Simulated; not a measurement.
# Sn: response to strain, part 2 of 2

Sn is deformed so: equal xx and yy strain of +2 %. What stress and forces result, by LAPW, PAW and all-electron datasets made for the crystal?

DFT LDA; a database cell (COD). «Crystal datasets» are all-electron PAW datasets made for this crystal. Earlier steps stand in the parts before.

### 5 All-electron PAW on datasets made for the crystal

Contents of input.yaml:

```yaml
crystal:
  lattice:
    - [-2.974167, 2.974167, 1.59065]
    - [2.974167, -2.974167, 1.59065]
    - [2.974167, 2.974167, -1.59065]
  atoms:
    - { symbol: Sn, position: [0.0, 0.0, 0.0] }
    - { symbol: Sn, position: [0.75, 0.25, 0.5] }
kpoints:
  mp_grid: { grid: [15, 15, 15] }
scf:
  occupations: { method: fermi_dirac, width: 0.05 }
hamiltonian:
  xc: lda
  pseudopotentials: { kind: all_electron, datasets: crystal }
output:
  forces: true
  stress: true
  eigenvalues: true
  efg: { contact_densities: true }
```

Command:

```console
$ dft run input.yaml --threads 1 --pin off --max-ram 3072MiB --backend cpu --events-out ev --progress --plain --runs-dir out
```

Standard output:

```text
hamiltonian.pseudopotentials.datasets: crystal makes datasets for this crystal and solves the spheres of its atoms anew in each pass: cutoff 240.0 eV, the density's 960.0 eV; for an error of 0.50 meV an atom under PBE, 1.0 meV for the cell; an energy difference from a run of another recipe may be off by several times the error for the cell, under r2SCAN by more, where some 0.1 meV an atom stays at smaller errors; Sn in spheres of 1.376 Å, 14 of its electrons in bands
band count auto-derived: 20 (N_el = 28.0; filled up to band 14; 18 by the electrons, moments and atoms)
Sn: output.efg is read without spin–orbit coupling, which moves field gradients at and beside such atoms by some per cent and up to a factor of two; PAW files take it under magnetization.noncollinear and magnetization.spin_orbit
Engine: dft
Pseudopotentials: kind: all_electron
Pseudopotential: Sn, paw, valence charge 14, recommended cutoff 240 eV (normal), Koelling and Harmon's equation, gaussian nucleus
Functional definition: SPW92
  exchange = slater_x
  correlation = pw_c
Crystal: 2 atoms, lattice volume = 56.281 Å³
Basis set: ecut = 240 eV, 453 PW (Γ)
Bands: 20, of which v1, the nominal top of the filled ones, is band 14 counted from 1 (13 counted from 0)
Symmetry: 16 space group operations
Space group: I41/amd (ITA 141), of the structure as read, at distance tolerance 3.8e-5 Å
k-points: 288 of 3375
Non-local potential: Sn, projectors of the file, l = 0: 1, l = 1: 1, l = 2: 2
PAW form: soft (Blöchl's): semilocal exchange-correlation on the pseudo side does not see the compensation charge
PAW one-centre angular grid: Sn, 590 points (default); XC on its mesh's 1863 points in the sphere
Initial density: superposition of atomic densities (neutral atoms: chi_scale 0, normalization atom)
Initial wavefunctions: pseudopotential atomic-orbital guess
Functional: x = slater, c = lda
iter 1 solved again at ethr=4.01e-4 eV; its pass at ethr=1.00e-1 eV (dr2=1.12e-1 eV) is discarded
SCF iter   1: F=—  HF=-335889.869375 eV  |F-HF|=—  |Δ(HF+E_count)|=         —  Δρ=1.38e-2  dr2=1.05e-1  ethr=4.01e-4  ⟨swp⟩=5.4  Hψ=33338  notcnv=0
preconditioner: auto → Kerker (q_TF=auto, 2.429 Å⁻¹)  [metal: Δε(μ)=0.032 eV  Ē_g=21.300 eV  σ=0.050 eV  W_gap=0.16  n_scr=16 (ndim 8)  ℏωp=26.2 eV  f_vac=0.000  D(μ)=0.90/eV (n_scr^D=4)]
SCF iter   2: F=—  HF=-335889.829638 eV  |F-HF|=—  |Δ(HF+E_count)|=   3.97e-2  Δρ=9.01e-3  dr2=4.49e-2  ethr=3.76e-4  ⟨swp⟩=2.2  Hψ=10648  notcnv=0  defer=20
iter 3 solved again at ethr=7.83e-6 eV; its pass at ethr=1.60e-4 eV (dr2=2.19e-3 eV) is discarded
SCF iter   3: F=—  HF=-335889.806849 eV  |F-HF|=—  |Δ(HF+E_count)|=   2.28e-2  Δρ=1.95e-3  dr2=2.15e-3  ethr=7.83e-6  ⟨swp⟩=2.0  Hψ=27077  notcnv=0  defer=3
SCF iter   4: F=—  HF=-335889.806377 eV  |F-HF|=—  |Δ(HF+E_count)|=   4.72e-4  Δρ=9.50e-4  dr2=5.01e-4  ethr=7.68e-6  ⟨swp⟩=2.0  Hψ=9886  notcnv=0
SCF iter   5: F=—  HF=-335889.806317 eV  |F-HF|=—  |Δ(HF+E_count)|=   5.94e-5  Δρ=7.06e-5  dr2=3.94e-6  ethr=1.79e-6  ⟨swp⟩=3.0  Hψ=12426  notcnv=0
SCF iter   6: F=—  HF=-335889.806312 eV  |F-HF|=—  |Δ(HF+E_count)|=   5.71e-6  Δρ=3.72e-5  dr2=6.10e-7  ethr=1.41e-8  ⟨swp⟩=3.0  Hψ=13995  notcnv=0  defer=1
SCF iter   7: F=—  HF=-335889.806311 eV  |F-HF|=—  |Δ(HF+E_count)|=   1.05e-6  Δρ=1.44e-5  dr2=1.07e-7  ethr=2.18e-9  ⟨swp⟩=3.0  Hψ=13448  notcnv=0
SCF iter   8: F=-335889.806310 eV  HF=-335889.806310 eV  |F-HF|=6.87e-9  |Δ(HF+E_count)|=   5.86e-8  Δρ=3.61e-6  dr2=8.71e-9  ethr=3.82e-10  ⟨swp⟩=2.0  Hψ=9894  notcnv=0
SCF 1 converged in 8 iterations: F = -335889.806311 eV  dr2 = 8.71e-9
  Residual-converged pass: ⟨swp⟩=3.0  Hψ=10835  notcnv=0  max |occ|·‖R‖ = 5.3e-6 eV (tolerance 5.3e-6 eV)  dr2=8.82e-9  dr2_onsite=5.18e-9  max |Δocc| = 2.9e-10
SCF converged after 8 iterations
Free energy (F): -335889.806311 eV
Harris-Foulkes:  -335889.806311 eV  (|F-HF|=6.87e-9)
Internal energy: -335889.798769 eV  (E = F + TS)
E sigma→0 (E₀):  -335889.802540 eV
Entropy (-TS):   -0.007543 eV (-3.771 meV/atom)
Past the cutoff: the bands carry plane waves up to 1.75 times it, of which those up to 1.5 times it add -0.000435 eV an atom, each by itself; the spheres take 0.000967 eV an atom off the energy for waves past 1.75 times it
By the cutoff:   a pressure is off by up to 0.011 GPa (1.2 times the spheres' own share and the shells' term, over an atom's volume, and 0.004 GPa: a bound that held against runs at twice the plane waves)
Past the cutoffs: a stress includes 0.0025 GPa for waves and charges beyond them, in addition to the slope of what the spheres take
In the spheres:  the bands' charges fall short by 1.1e-6 e at most (sound up to 1e-3)
Fermi energy:    12.688209 eV
--- Per-component energies (eV) ---
  The terms above E_closure are by the made datasets' own strengths, without shells solved beside the bands.
--- Forces (eV/Å), atoms counted from 1 ---
  atom   1  Sn     0.00000000     0.00000000     0.00000000
  atom   2  Sn    -0.00000000     0.00000000     0.00000000
  max |Σ_I F_I| component: 0.00e0 eV/Å
--- Stress (GPa, compression-positive) ---
       -3.679495       0.000000       0.000000
        0.000000      -3.679495      -0.000000
        0.000000       0.000000      -3.557995
  P = ⅓ Tr σ = -3.6390 GPa (-36.390 kbar)
--- PAW observables at the nuclei: V_zz in 10²¹ V/m², potentials from the cell's mean, atoms counted from 1 ---
  atom   1  Sn V_zz =    +3.536227   η = 0.0000   by run symmetry: allowed
            electrostatic potential = -8169.549469 V   contact ρ = 1231373.470667 e/Å³
  atom   2  Sn V_zz =    +3.536227   η = 0.0000   by run symmetry: allowed
            electrostatic potential = -8169.549469 V   contact ρ = 1231373.470667 e/Å³
--- Band table (eV; the first three rows and the last of 288) ---
  k-point 0: bands = ["-8.7664", "-8.7089", "-8.6588", "-8.6506", "-8.5027", "-8.5027", "-8.4941", "-8.4941", "-8.4243", "-8.3273", "1.7997", "8.6475", "10.7677", "10.7677", "15.7816", "18.5263", "18.5263", "19.4915"]
  k-point 1: bands = ["-8.7630", "-8.7093", "-8.6607", "-8.6479", "-8.5042", "-8.5012", "-8.4934", "-8.4930", "-8.4263", "-8.3307", "1.8378", "8.3627", "10.8132", "10.9842", "15.9563", "18.1695", "18.2998", "19.5333"]
  k-point 2: bands = ["-8.7530", "-8.7103", "-8.6658", "-8.6399", "-8.5090", "-8.4970", "-8.4915", "-8.4897", "-8.4319", "-8.3405", "1.9520", "7.7321", "10.9492", "11.4227", "16.4673", "17.4428", "17.7439", "19.4059"]
  k-point 287: bands = ["-8.7167", "-8.7162", "-8.5402", "-8.5315", "-8.5220", "-8.5195", "-8.5001", "-8.4944", "-8.4903", "-8.4886", "4.9907", "5.1120", "8.1438", "8.2680", "17.9365", "17.9392", "21.1372", "21.3174"]
```

Wall time 33 s (1 thread of Arm Neoverse V2, shared host); peak memory 0.77 GiB.

This run gives: pressure -3.64 GPa; no gap; Vzz Sn1 3.54 (η = 0.00) (10²¹ V/m²).

### 6 Stress and forces compared

Stress (GPa, compression positive):

```csv
method,xx,yy,zz,yz,xz,xy
LAPW,-3.68,-3.68,-3.56,0.00,0.00,0.00
PAW,-3.69,-3.69,-3.57,0.00,0.00,0.00
crystal datasets,-3.68,-3.68,-3.56,0.00,0.00,0.00
```

| method | pressure (GPa) | Vzz Sn1 (10²¹ V/m²) | SCF cycles, all passes |
| --- | --- | --- | --- |
| LAPW | -3.64 | – | 8 |
| PAW | -3.65 | 3.50 | 7 |
| crystal datasets | -3.64 | 3.54 | 8 |

### 7 Outcome

The summary covers parts 1 to 2.

| quantity | value |
| --- | --- |
| pressure | LAPW -3.64, PAW -3.65, crystal datasets -3.64 GPa |
| largest shear or deviatoric stress (LAPW) | 0.08 GPa |

**Reading.** The largest part of the stress beyond the pressure is 0.08 GPa in size, in the zz component; the atoms are carried along and not relaxed. No run of the undeformed cell stands beside it, so the pressure holds what the given cell had before the change. PAW: stress within 0.01 GPa of LAPW. Crystal datasets: stress within 0.01 GPa of LAPW.
